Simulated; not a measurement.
# MoCO (singlet): trial inputs and their diagnosis at a displaced geometry (v2), part 2 of 2

Gaussian basis; the settings change from run to run. The steps go on from the part before.

**3. Attempt 2**

File in.yaml:

```yaml
crystal:
  periodic: [false, false, false]
  atoms:
    - {symbol: Mo, position_ang: [0.084376, 0.005225, -1.627302]}
    - {symbol: C, position_ang: [-0.080498, 0.013599, 0.229591]}
    - {symbol: O, position_ang: [-0.003878, -0.018825, 1.397711]}
basis:
  gaussian: {orbitals: def2-SVP}
correlation: {method: sc_nevpt2, electrons: outside_noble_gas, active_space: {window: {electrons: 2, orbitals: 2}, states: [{multiplicity: 1, irrep: E1u, weights: [1]}]}}
accuracy: high
```

Command:

```bash
> dft run in.yaml --threads 1 --pin off --events-out ev --progress --plain --max-ram 2393MiB
```

Output:

```text
Functional definition: HF
  name "HF"
  cite "Fock, Z. Phys. 61, 126 (1930) doi:10.1007/BF01340294"
  parent pbe
  exchange = exact_x
  correlation = 0
the irreps are read with x along [-0.003, -0.013, 1.000], y along [0.979, -0.205, 0.000] and z along [0.205, 0.979, 0.014] of the geometry given
1179 factors; integrals over basis functions are off by at most 3.2e-9 eV
mean field evaluation 1: about -4891.3584 eV, gradient 4.6e1 eV
mean field evaluation 2: about -4891.3695 eV, gradient 4.6e1 eV
mean field evaluation 4: about -4897.3649 eV, gradient 5.5e0 eV
mean field evaluation 8: about -4897.5898 eV, gradient 4.3e-1 eV
mean field evaluation 16: about -4897.5931 eV, gradient 1.0e-2 eV
mean field evaluation 32: about -4884.9450 eV, gradient 3.4e1 eV
mean field evaluation 64: about -4897.7699 eV, gradient 6.9e-4 eV
mean field evaluation 96: about -4882.8953 eV, gradient 5.1e1 eV
mean field evaluation 128: about -4896.7911 eV, gradient 9.0e-3 eV
mean field evaluation 160: about -4897.9874 eV, gradient 1.1e1 eV
mean field evaluation 192: about -4898.1846 eV, gradient 7.7e-3 eV
mean field evaluation 224: about -4898.1846 eV, gradient 1.3e-5 eV
mean field evaluation 256: about -4897.9890 eV, gradient 2.6e0 eV
mean field evaluation 288: about -4892.4642 eV, gradient 9.9e0 eV
mean field evaluation 320: about -4892.8480 eV, gradient 1.1e1 eV
mean field evaluation 352: about -4897.5931 eV, gradient 7.9e-3 eV
mean field evaluation 384: about -4897.7706 eV, gradient 1.2e-2 eV
mean field evaluation 416: about -4897.7705 eV, gradient 1.6e-2 eV
mean field -4898.18460388 eV, -180.0049640839 hartree, gradient 2.8e-8 eV, S^2 0.000000; 21 other end points of the search recorded, 0 dependent functions left out; unrestricted orbitals would lower it
reference -4898.18460388 eV, -180.0049640839 hartree; 14, 14 occupied and 45, 45 virtual orbitals, 1179 factors
Error: the irrep E1u is not accepted for these orbitals, which take A', A'', or 1 to 2
```

Wall time 24 s (1 thread of Arm Neoverse N1, shared host).

Diagnosis: The run stopped with an error. The symmetry label isn't among those of the (sub)group in which the program labels its orbitals. Fix: name an irrep that the log lists.

**4. Attempt 3**

File in.yaml:

```yaml
crystal:
  periodic: [false, false, false]
  atoms:
    - {symbol: Mo, position_ang: [0.084376, 0.005225, -1.627302]}
    - {symbol: C, position_ang: [-0.080498, 0.013599, 0.229591]}
    - {symbol: O, position_ang: [-0.003878, -0.018825, 1.397711]}
basis:
  gaussian: {orbitals: def2-SVP}
magnetization: {spin_polarized: false, initial_magnetization: 1}
hamiltonian: {xc: hf}
output: {forces: true, orbitals: {seedname: orbitals}}
```

Launched as before.

Output:

```text
Error: a molecule whose nuclei and cores have a total charge of 28 cannot have a net charge of 0 together with 1 unpaired electrons
```

Run time: 0.03 s. Hardware: 1 thread of Arm Neoverse N1, shared host.

What is wrong: The run was refused. The number of unpaired electrons doesn't fit the electron count. Fix: make charge and initial_magnetization agree.

**5. Summary**

The summary covers parts 1 to 2.

| attempt | level | ended | cause | time |
| --- | --- | --- | --- | --- |
| 1 | CCSD(T)/def2-SVP | not converged | not converged in 300 cycles: update norm 4.382e-3, energy change 6.173e-4 eV | 4.1 min |
| 2 | NEVPT2(2,2)/def2-SVP | stopped by an error | the symmetry label isn't among those of the (sub)group in which the program labels its orbitals | 24 s |
| 3 | HF (ROHF)/def2-SVP | refused | the number of unpaired electrons doesn't fit the electron count | 0.03 s |

1 not converged, 1 stopped by an error, 1 refused.
